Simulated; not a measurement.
# C₂H₈OSi₂: a spread of methods and bases, part 2 of 2

Gaussian basis; the settings change from run to run. The steps go on from the part before.

## Step 9: B97M-V/def2-mTZVPP

This run has unrestricted orbitals, atoms shaken by 0.15 Å, a grid of angular degree 23.

File in.yaml:

```yaml
crystal:
  periodic: [false, false, false]
  atoms:
    - {symbol: C, position_ang: [-1.531388, 0.301543, 0.367000]}
    - {symbol: C, position_ang: [-0.018367, -0.478230, -0.056766]}
    - {symbol: O, position_ang: [-0.172975, -1.605223, 1.145053]}
    - {symbol: Si, position_ang: [0.621031, -0.438473, -1.436206]}
    - {symbol: Si, position_ang: [1.410248, 0.842434, 0.120169]}
    - {symbol: H, position_ang: [-1.190375, 1.237307, -0.294797]}
    - {symbol: H, position_ang: [-2.228548, -0.208022, 0.470548]}
    - {symbol: H, position_ang: [-1.233373, 0.969937, 1.433723]}
    - {symbol: H, position_ang: [-0.131385, -1.420057, 1.836368]}
    - {symbol: H, position_ang: [0.889912, -1.803759, -1.704383]}
    - {symbol: H, position_ang: [-0.317869, -0.086201, -2.604551]}
    - {symbol: H, position_ang: [2.620907, 0.219138, 0.792133]}
    - {symbol: H, position_ang: [1.487401, 2.112092, 0.003206]}
basis:
  gaussian: {orbitals: def2-mTZVPP, final_grid: {core_spheres: 8, valence_spheres: 7, degree: 23}}
magnetization: {spin_polarized: true, initial_magnetization: 0}
hamiltonian: {xc: {name: B97M-V}}
output: {forces: true}
```

Launch:

```sh
dft run in.yaml --threads 4 --pin off --events-out ev --progress --plain --max-ram 10444MiB
```

The log of the run:

```text
Functional definition: B97M-V
  name "B97M-V"
  cite "Mardirossian & Head-Gordon, J. Chem. Phys. 142, 074111 (2015) doi:10.1063/1.4907719"
  cite "Becke, J. Chem. Phys. 107, 8554 (1997) doi:10.1063/1.475007"
  cite "Vydrov & Van Voorhis, J. Chem. Phys. 133, 244103 (2010) doi:10.1063/1.3521275"
  # Of w^i u^j: cxij and so on, Table III.
  parameter cx00 = 1.000
  parameter cx01 = 1.308
  parameter cx02 = 1.901
  parameter cx10 = 0.416
  parameter cx11 = 3.070
  parameter css00 = 1.000
  parameter css02 = -1.855
  parameter css10 = -5.668
  parameter css32 = -20.497
  parameter css42 = -20.364
  parameter cos00 = 1.000
  parameter cos01 = 1.573
  parameter cos03 = -6.298
  parameter cos10 = 2.535
  parameter cos32 = -6.427
  parameter b = 6.0
  parameter c = 0.01
  gx(w, u) = cx00 + cx01*u + cx02*u^2 + (cx10 + cx11*u)*w
  gss(w, u) = css00 + css02*u^2 + css10*w + (css32*w^3 + css42*w^4)*u^2
  gos(w, u) = cos00 + cos01*u + cos03*u^3 + cos10*w + cos32*w^3*u^2
  exchange = spin_sum(e_x_unif_s*gx(b97_w, b97_u_x))
  correlation = spin_sum(e_c_pw_mod_same_spin*gss(b97_w, b97_u_same))
      + integral(e_c_pw_mod_opposite_spin*gos(b97_w_opposite, b97_u_opposite)) + vv10(b, c)
1471 factors; their error is unknown
mean field evaluation 1: about -19978.3813 eV, gradient 5.4e1 eV
mean field evaluation 2: about -19808.4575 eV, gradient 1.5e2 eV
mean field evaluation 4: about -19989.8557 eV, gradient 2.0e1 eV
mean field evaluation 8: about -19991.6282 eV, gradient 3.0e-1 eV
mean field evaluation 16: about -19991.5976 eV, gradient 8.9e-4 eV
mean field -19991.59755840 eV, -734.6776594798 hartree, gradient 4.0e-5 eV, S^2 0.000000; 0 other end points of the search recorded, 0 dependent functions left out
the calculation of the forces begins
reference -19991.59762464 eV, -734.6776619140 hartree; 28, 28 occupied and 128, 128 virtual orbitals, 1471 factors
Total energy: -19991.59762464 eV, -734.6776619140 hartree
Atom 0 at    -1.531388     0.301543     0.367000 Å, force    18.295060    13.221219    -0.584540 eV/Å
Atom 1 at    -0.018367    -0.478230    -0.056766 Å, force    -9.925009     0.596412    19.191586 eV/Å
Atom 2 at    -0.172975    -1.605223     1.145053 Å, force    -1.108410    -9.103250   -34.366787 eV/Å
Atom 3 at     0.621031    -0.438473    -1.436206 Å, force     4.198927    -0.835075   -13.917782 eV/Å
Atom 4 at     1.410248     0.842434     0.120169 Å, force     1.592175    -6.071024     1.123646 eV/Å
Atom 5 at    -1.190375     1.237307    -0.294797 Å, force    -3.111846    -1.803743     0.615318 eV/Å
Atom 6 at    -2.228548    -0.208022     0.470548 Å, force   -11.783022    -8.254425     0.637511 eV/Å
Atom 7 at    -1.233373     0.969937     1.433723 Å, force    -1.198523    -2.640173    -2.592871 eV/Å
Atom 8 at    -0.131385    -1.420057     1.836368 Å, force     2.272187    10.077090    30.616145 eV/Å
Atom 9 at     0.889912    -1.803759    -1.704383 Å, force     1.297472    -1.320344    -0.714367 eV/Å
Atom 10 at    -0.317869    -0.086201    -2.604551 Å, force     0.342455     0.223636     0.550848 eV/Å
Atom 11 at     2.620907     0.219138     0.792133 Å, force    -0.540558     0.274947    -0.304478 eV/Å
Atom 12 at     1.487401     2.112092     0.003206 Å, force    -0.330908     5.634730    -0.254229 eV/Å
Dipole moment:    -0.017904     0.523415     0.175239 e Å
```

Run time: 4.7 s. Hardware: 4 threads of Arm Neoverse V2, shared host; peak memory 0.25 GiB.

Largest force 35.569 eV/Å, dipole 2.65 D, ⟨S²⟩ 0.000.

## Step 10: PBEsol/def2-SVPD

Set apart from the defaults: finite nuclei, D3(BJ) with three-body dispersion.

File in.yaml:

```yaml
crystal:
  periodic: [false, false, false]
  atoms:
    - {symbol: C, position_ang: [-1.424577, 0.445030, 0.410520]}
    - {symbol: C, position_ang: [-0.123058, -0.306708, 0.264159]}
    - {symbol: O, position_ang: [-0.026503, -1.453932, 1.087599]}
    - {symbol: Si, position_ang: [0.524199, -0.617295, -1.513466]}
    - {symbol: Si, position_ang: [1.492842, 0.727979, 0.020535]}
    - {symbol: H, position_ang: [-1.481287, 1.287932, -0.284605]}
    - {symbol: H, position_ang: [-2.274629, -0.214896, 0.211633]}
    - {symbol: H, position_ang: [-1.534802, 0.851786, 1.422724]}
    - {symbol: H, position_ang: [0.075525, -1.162215, 1.999565]}
    - {symbol: H, position_ang: [1.074888, -1.964742, -1.784051]}
    - {symbol: H, position_ang: [-0.316517, -0.078267, -2.610764]}
    - {symbol: H, position_ang: [2.667159, 0.242998, 0.785291]}
    - {symbol: H, position_ang: [1.367257, 2.207528, 0.005656]}
basis:
  gaussian: {orbitals: def2-SVPD, nuclear_model: gaussian}
hamiltonian: {xc: {name: PBEsol}, dispersion: d3bjatm}
output: {forces: true}
```

Same command.

The log of the run:

```text
Functional definition: PBEsol
  name "PBEsol"
  cite "Perdew et al., Phys. Rev. Lett. 100, 136406 (2008) doi:10.1103/PhysRevLett.100.136406"
  cite "Perdew, Burke & Ernzerhof, Phys. Rev. Lett. 77, 3865 (1996) doi:10.1103/PhysRevLett.77.3865"
  parent pbesol
  exchange = pbesol_x
  correlation = pbesol_c
1491 factors; their error is unknown
mean field evaluation 1: about -19927.3392 eV, gradient 6.8e1 eV
mean field evaluation 2: about -19824.5891 eV, gradient 1.9e2 eV
mean field evaluation 4: about -19937.9280 eV, gradient 1.4e1 eV
mean field evaluation 8: about -19938.3747 eV, gradient 1.7e-1 eV
mean field evaluation 16: about -19938.3175 eV, gradient 2.7e-3 eV
mean field -19938.31748706 eV, -732.7196529726 hartree, gradient 2.4e-5 eV, S^2 0.000000; 0 other end points of the search recorded, 0 dependent functions left out
the calculation of the forces begins
reference -19938.31753993 eV, -732.7196549155 hartree; 28, 28 occupied and 147, 147 virtual orbitals, 1491 factors
Total energy: -19938.45196229 eV, -732.7245948459 hartree
Atom 0 at    -1.424577     0.445030     0.410520 Å, force     0.362259    -0.179436    -0.054413 eV/Å
Atom 1 at    -0.123058    -0.306708     0.264159 Å, force    -0.236385    -0.143509     0.204601 eV/Å
Atom 2 at    -0.026503    -1.453932     1.087599 Å, force    -0.030205    -0.249583    -0.583288 eV/Å
Atom 3 at     0.524199    -0.617295    -1.513466 Å, force     0.037436    -0.021383    -0.131497 eV/Å
Atom 4 at     1.492842     0.727979     0.020535 Å, force     0.103722     0.101118    -0.008400 eV/Å
Atom 5 at    -1.481287     1.287932    -0.284605 Å, force    -0.026564     0.443761    -0.361553 eV/Å
Atom 6 at    -2.274629    -0.214896     0.211633 Å, force    -0.430874    -0.356917    -0.111460 eV/Å
Atom 7 at    -1.534802     0.851786     1.422724 Å, force    -0.039779     0.212509     0.516856 eV/Å
Atom 8 at     0.075525    -1.162215     1.999565 Å, force     0.078997     0.159347     0.674002 eV/Å
Atom 9 at     1.074888    -1.964742    -1.784051 Å, force     0.151002    -0.307779    -0.035191 eV/Å
Atom 10 at    -0.316517    -0.078267    -2.610764 Å, force    -0.188081     0.152754    -0.234624 eV/Å
Atom 11 at     2.667159     0.242998     0.785291 Å, force     0.261291    -0.145938     0.156067 eV/Å
Atom 12 at     1.367257     2.207528     0.005656 Å, force    -0.042819     0.335058    -0.031101 eV/Å
Dipole moment:    -0.070176     0.238423     0.140412 e Å
```

Run time: 2 s. Hardware: 4 threads of Arm Neoverse V2, shared host.

Largest force 0.697 eV/Å, dipole 1.37 D.

## Step 11: All runs side by side

```csv
level,charge,multiplicity,geometry,functions,energy (eV),time
wB97X-V/def2-SVPD,0,1,relaxed,175,-19993.543,7.5 s
HSE06/aug-pcseg-2,-1,2,"scaled, point charge",422,-19991.383,2.8 min
wPBEh/cc-pVTZ-DK,0,1,relaxed,270,-19989.642,3.1 s
B97M-V/aug-pcseg-2,0,1,relaxed,422,-20002.547,23 s
PBE0-DH/def2-mTZVP,0,1,relaxed,130,-19993.055,17 s
r2SCAN50/pcseg-2,0,1,relaxed,270,-20002.138,7.5 s
r2SCANh/def2-TZVPD,0,1,shaken,272,-20002.753,28 s
B97M-V/def2-mTZVPP,0,1,shaken,156,-19991.598,4.7 s
PBEsol/def2-SVPD,0,1,relaxed,175,-19938.452,2 s
```

## Step 12: Summary of results

This closing draws on all 2 parts.

```
                                         quantity                       value
                                             runs                           9
                                         quickest       PBEsol/def2-SVPD, 2 s
                                          slowest  HSE06/aug-pcseg-2, 2.8 min
spread of total energies, same state and geometry                     64.1 eV
                  dipole, same state and geometry              1.37 to 1.43 D
```

What this shows: HSE06/aug-pcseg-2 took 84 times as long as PBEsol/def2-SVPD. The jobs differ in tasks and options as well as level. Total energies at one charge and spin differ by 64 eV between levels, so only differences within one level mean anything. At the PBE0-D4/def2-TZVP geometry and in the same state, runs without warnings or point charges leave forces up to 0.84 eV/Å (r2SCAN50/pcseg-2), against 35.6 eV/Å where the atoms were moved. At that geometry and state the dipole changes by 4 % between the lowest and highest value.
